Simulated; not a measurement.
**GeHCl+ (doublet): one geometry, many settings**

What do other methods and options give for GeHCl+ (doublet) at this geometry, and how long do they take?

The runs use an electronic-structure code, Gaussian basis; the settings change from run to run.

15 further runs of the same task are left out: 8 that didn't finish, 7 set aside as unsound or not needed.

## 1. What is computed

The geometry is a PBE0/def2-TZVP stationary point (not a proven minimum) of the parent state, kept for this charge and spin. No spin-orbit coupling is included. 

3 atoms, charge 1, spin multiplicity 2.

Atoms are counted from 1 here; the program's logs count them from 0.

Bond lengths: Ge1–Cl2 2.183 Å, Ge1–H3 1.600 Å. Angles: Cl2–Ge1–H3 93.7°.

Coordinates:

| atom | x (Å) | y (Å) | z (Å) |
| --- | --- | --- | --- |
| Ge1 | 0.0000 | -0.0334 | 0.7078 |
| Cl2 | 0.0000 | 0.0241 | -1.4746 |
| H3 | 0.0000 | 1.5604 | 0.8535 |

## 2. CCSDT on UHF/STO-3G

File in.yaml:

```yaml
crystal:
  periodic: [false, false, false]
  atoms:
    - {symbol: Ge, position_ang: [0.000000, -0.033402, 0.707833]}
    - {symbol: Cl, position_ang: [0.000000, 0.024074, -1.474553]}
    - {symbol: H, position_ang: [0.000000, 1.560437, 0.853542]}
basis:
  gaussian: {orbitals: STO-3G}
total_charge: 1
magnetization: {spin_polarized: true, initial_magnetization: 1}
correlation: {method: ccsdt, electrons: outside_noble_gas}
```

Launch:

```sh
> dft run in.yaml --threads 1 --pin off --events-out ev --progress --plain --max-ram 2393MiB
```

The log of the run:

```text
Functional definition: HF
  name "HF"
  cite "Fock, Z. Phys. 61, 126 (1930) doi:10.1007/BF01340294"
  parent pbe
  exchange = exact_x
  correlation = 0
384 factors; integrals over basis functions are off by at most 4.4e-8 eV
mean field evaluation 1: about -68206.6876 eV, gradient 1.3e1 eV
mean field evaluation 2: about -68206.6978 eV, gradient 1.3e1 eV
mean field evaluation 4: about -68209.6027 eV, gradient 1.4e0 eV
mean field evaluation 8: about -68209.6696 eV, gradient 4.5e-3 eV
mean field evaluation 16: about -68209.6542 eV, gradient 2.6e-1 eV
mean field evaluation 32: about -68206.7111 eV, gradient 2.6e0 eV
mean field evaluation 64: about -68205.4309 eV, gradient 3.1e-2 eV
mean field evaluation 96: about -68206.9170 eV, gradient 1.3e-2 eV
mean field evaluation 128: about -68207.4394 eV, gradient 9.5e-3 eV
mean field evaluation 160: about -68208.2166 eV, gradient 2.8e0 eV
mean field evaluation 192: about -68206.9172 eV, gradient 3.3e-2 eV
mean field evaluation 224: about -68205.7226 eV, gradient 6.1e-2 eV
mean field evaluation 256: about -68205.4306 eV, gradient 6.6e-2 eV
mean field evaluation 288: about -68206.9078 eV, gradient 3.9e-1 eV
mean field evaluation 320: about -68206.3509 eV, gradient 1.9e0 eV
mean field -68209.66857155 eV, -2506.6590858305 hartree, gradient 6.7e-6 eV, S^2 0.765410; 8 other end points of the search recorded, 0 dependent functions left out
determinant -68209.66857155 eV, -2506.6590858305 hartree, with singles and doubles -68211.11424714 eV, -2506.7122134285 hartree
determinant -68207.43936476 eV, -2506.5771639919 hartree, with singles and doubles -68208.70341709 eV, -2506.6236170584 hartree
determinant -68207.36422110 eV, -2506.5744025135 hartree, with singles and doubles -68208.80636522 eV, -2506.6274003322 hartree
determinant -68206.91497836 eV, -2506.5578931473 hartree, with singles and doubles -68208.14093789 eV, -2506.6029463291 hartree
determinant -68205.42877172 eV, -2506.5032760606 hartree, with singles and doubles -68206.44191596 eV, -2506.5405084249 hartree
19 core orbitals not correlated, not the lowest: weight in the atoms' cores, before any rotation towards them, 0.966 or more for the frozen orbitals, at most 0.017 for the correlated occupied ones
reference -68209.66857155 eV, -2506.6590858305 hartree; 6, 5 occupied and 3, 4 virtual orbitals, 384 factors
second order -0.98113456 eV of doubles, -0.00000000 eV of singles
cycle   1  -1.19295255 eV  change   -2.1e-1 eV  update   9.4e-2
cycle   2  -1.37294330 eV  change   -1.8e-1 eV  update   4.9e-2
cycle   3  -1.53568242 eV  change   -1.6e-1 eV  update   3.6e-2
cycle   4  -1.55698266 eV  change   -2.1e-2 eV  update   1.4e-2
cycle   5  -1.56427725 eV  change   -7.3e-3 eV  update   1.0e-2
cycle   6  -1.56815780 eV  change   -3.9e-3 eV  update   4.8e-3
cycle   7  -1.56772651 eV  change    4.3e-4 eV  update   2.9e-3
cycle   8  -1.56645195 eV  change    1.3e-3 eV  update   1.5e-3
cycle   9  -1.56843516 eV  change   -2.0e-3 eV  update   7.1e-4
cycle  10  -1.56854492 eV  change   -1.1e-4 eV  update   3.5e-4
cycle  11  -1.56841267 eV  change    1.3e-4 eV  update   1.7e-4
cycle  12  -1.56845698 eV  change   -4.4e-5 eV  update   8.7e-5
cycle  13  -1.56842727 eV  change    3.0e-5 eV  update   5.0e-5
cycle  14  -1.56845936 eV  change   -3.2e-5 eV  update   2.9e-5
cycle  15  -1.56846971 eV  change   -1.0e-5 eV  update   2.0e-5
cycle  16  -1.56846039 eV  change    9.3e-6 eV  update   1.1e-5
cycle  17  -1.56845663 eV  change    3.8e-6 eV  update   5.6e-6
cycle  18  -1.56845173 eV  change    4.9e-6 eV  update   3.0e-6
cycle  19  -1.56845222 eV  change   -5.0e-7 eV  update   1.9e-6
cycle  20  -1.56845380 eV  change   -1.6e-6 eV  update   1.0e-6
cycle  21  -1.56845475 eV  change   -9.4e-7 eV  update   4.9e-7
Total energy: -68211.23702629 eV, -2506.7167254793 hartree
```

Run time: 1.8 s. Hardware: 1 thread of Arm Neoverse V2, shared host.

From the report: ⟨S²⟩ of the determinant 0.765 (pure doublet: 0.75); correlation -1.5685 eV; T1 0.036; largest double amplitude 0.06.

## 3. NEVPT4(SD)(1,2)/cc-pVDZ

File in.yaml:

```yaml
crystal:
  periodic: [false, false, false]
  atoms:
    - {symbol: Ge, position_ang: [0.000000, -0.033402, 0.707833]}
    - {symbol: Cl, position_ang: [0.000000, 0.024074, -1.474553]}
    - {symbol: H, position_ang: [0.000000, 1.560437, 0.853542]}
basis:
  gaussian: {orbitals: cc-pVDZ}
total_charge: 1
magnetization: {spin_polarized: false, initial_magnetization: 1}
correlation: {method: fic_nevpt4_sd, electrons: outside_noble_gas, active_space: {window: {electrons: 1, orbitals: 2}, states: [{multiplicity: 2, weights: [1, 1]}]}}
```

Same command.

The log of the run:

```text
Functional definition: HF
  name "HF"
  cite "Fock, Z. Phys. 61, 126 (1930) doi:10.1007/BF01340294"
  parent pbe
  exchange = exact_x
  correlation = 0
981 factors; integrals over basis functions are off by at most 1.5e-7 eV
mean field evaluation 1: about -68980.4479 eV, gradient 2.7e1 eV
mean field evaluation 2: about -68980.4678 eV, gradient 2.7e1 eV
mean field evaluation 4: about -68983.4214 eV, gradient 3.3e0 eV
mean field evaluation 8: about -68983.6605 eV, gradient 3.1e-1 eV
mean field evaluation 16: about -68979.2963 eV, gradient 2.4e1 eV
mean field evaluation 32: about -68981.7838 eV, gradient 2.1e-6 eV
mean field evaluation 64: about -68982.3884 eV, gradient 6.2e0 eV
mean field -68983.66200750 eV, -2535.1028199701 hartree, gradient 2.2e-6 eV, S^2 0.750000; 6 other end points of the search recorded, 0 dependent functions left out
reference -68983.66200750 eV, -2535.1028199701 hartree; 25, 24 occupied and 25, 26 virtual orbitals, 981 factors
state -68983.61558868 eV, -2535.1011141101 hartree
state -68980.03587259 eV, -2534.9695619701 hartree
state -68983.61558868 eV, -2535.1011141101 hartree; corrected -68989.91806344 eV, -2535.3327257855 hartree
state -68980.03587259 eV, -2534.9695619701 hartree; corrected -68986.78509414 eV, -2535.2175912873 hartree
Total energy: -68988.35157879 eV, -2535.2751585364 hartree
```

Wall time 4.1 s (1 thread of Arm Neoverse V2, shared host).

From the report: 1 determinant; active occupations (of the averaged states) 0.50, 0.50.

## 4. MP2 on ROHF/cc-pVDZ

in.yaml, as its differences from that of step 3:

```diff
@@ -10,2 +10,3 @@
 magnetization: {spin_polarized: false, initial_magnetization: 1}
-correlation: {method: fic_nevpt4_sd, electrons: outside_noble_gas, active_space: {window: {electrons: 1, orbitals: 2}, states: [{multiplicity: 2, weights: [1, 1]}]}}
+correlation: {method: mp2, electrons: valence}
+accuracy: high
```

Same command.

The log of the run:

```text
Functional definition: HF
  name "HF"
  cite "Fock, Z. Phys. 61, 126 (1930) doi:10.1007/BF01340294"
  parent pbe
  exchange = exact_x
  correlation = 0
1028 factors; integrals over basis functions are off by at most 4.4e-9 eV
mean field evaluation 1: about -68980.4519 eV, gradient 2.7e1 eV
mean field evaluation 2: about -68980.4590 eV, gradient 2.7e1 eV
mean field evaluation 4: about -68983.4243 eV, gradient 3.3e0 eV
mean field evaluation 8: about -68983.6606 eV, gradient 2.9e-1 eV
mean field evaluation 16: about -68982.2360 eV, gradient 4.5e0 eV
mean field evaluation 32: about -68981.7838 eV, gradient 1.5e-8 eV
mean field evaluation 64: about -68983.6111 eV, gradient 1.3e0 eV
mean field -68983.66200765 eV, -2535.1028199757 hartree, gradient 4.5e-8 eV, S^2 0.750000; 6 other end points of the search recorded, 0 dependent functions left out
mean field evaluation 96: about -68983.8155 eV, gradient 1.0e0 eV
14 core orbitals not correlated: weight in the atoms' cores, before any rotation towards them, 1.000 or more for the frozen orbitals, at most 0.000 for the correlated occupied ones
reference -68983.66200765 eV, -2535.1028199757 hartree; 11, 10 occupied and 25, 26 virtual orbitals, 1028 factors
second order -5.78782656 eV of doubles, -0.07062921 eV of singles
Total energy: -68989.52046343 eV, -2535.3181142545 hartree
```

It took 3.4 s on 1 thread of Arm Neoverse V2, shared host.

## 5. MRCISD+Q(1,3)/6-31G

in.yaml, as its differences from that of step 4:

```diff
@@ -7,6 +7,5 @@
 basis:
-  gaussian: {orbitals: cc-pVDZ}
+  gaussian: {orbitals: 6-31G}
 total_charge: 1
 magnetization: {spin_polarized: false, initial_magnetization: 1}
-correlation: {method: mp2, electrons: valence}
-accuracy: high
+correlation: {method: fic_mrcisd_q, electrons: outside_noble_gas, active_space: {window: {electrons: 1, orbitals: 3}}}
```

Same command.

The log of the run:

```text
Functional definition: HF
  name "HF"
  cite "Fock, Z. Phys. 61, 126 (1930) doi:10.1007/BF01340294"
  parent pbe
  exchange = exact_x
  correlation = 0
423 factors; integrals over basis functions are off by at most 5.3e-4 eV
mean field evaluation 1: about -68970.5255 eV, gradient 2.6e1 eV
mean field evaluation 2: about -68970.5303 eV, gradient 2.6e1 eV
mean field evaluation 4: about -68973.5480 eV, gradient 3.1e0 eV
mean field evaluation 8: about -68973.7764 eV, gradient 1.8e-1 eV
mean field evaluation 16: about -68973.0940 eV, gradient 1.6e0 eV
mean field evaluation 32: about -68972.6312 eV, gradient 1.5e0 eV
mean field evaluation 64: about -68973.7611 eV, gradient 8.4e-1 eV
mean field -68973.77812482 eV, -2534.7395939811 hartree, gradient 6.9e-6 eV, S^2 0.750000; 6 other end points of the search recorded, 0 dependent functions left out
reference -68973.77812482 eV, -2534.7395939811 hartree; 25, 24 occupied and 19, 20 virtual orbitals, 423 factors
state -68973.77812482 eV, -2534.7395939811 hartree
contracted CI cycle   1: correlation 0.00000000 eV, 0.0000000000 hartree, residual 1.13e1 eV
contracted CI cycle   2: correlation -2.49399406 eV, -0.0916525910 hartree, residual 2.28e0 eV
contracted CI cycle   3: correlation -2.67542700 eV, -0.0983201286 hartree, residual 9.99e-1 eV
contracted CI cycle   4: correlation -2.70761796 eV, -0.0995031247 hartree, residual 3.61e-1 eV
contracted CI cycle   5: correlation -2.71398187 eV, -0.0997369941 hartree, residual 1.91e-1 eV
contracted CI cycle   6: correlation -2.71533022 eV, -0.0997865452 hartree, residual 8.34e-2 eV
contracted CI cycle   7: correlation -2.71559774 eV, -0.0997963762 hartree, residual 3.88e-2 eV
contracted CI cycle   8: correlation -2.71564953 eV, -0.0997982796 hartree, residual 1.52e-2 eV
contracted CI cycle   9: correlation -2.71565706 eV, -0.0997985564 hartree, residual 5.64e-3 eV
contracted CI cycle  10: correlation -2.71565797 eV, -0.0997985895 hartree, residual 1.81e-3 eV
contracted CI cycle  11: correlation -2.71565806 eV, -0.0997985929 hartree, residual 6.10e-4 eV
state -68973.77812482 eV, -2534.7395939811 hartree; corrected -68976.75488876 eV, -2534.8489880381 hartree
WARN: 2 active orbitals are nearly empty or full. The corrections depend on them more than the energy does, and are more stable in an active space without them
Total energy: -68976.75488876 eV, -2534.8489880381 hartree
```

It took 3.4 s on 1 thread of Arm Neoverse V2, shared host.

From the report: 2 determinants; active occupations 1.00, 0.00, 0.00. 

[end of part 1 of 2]
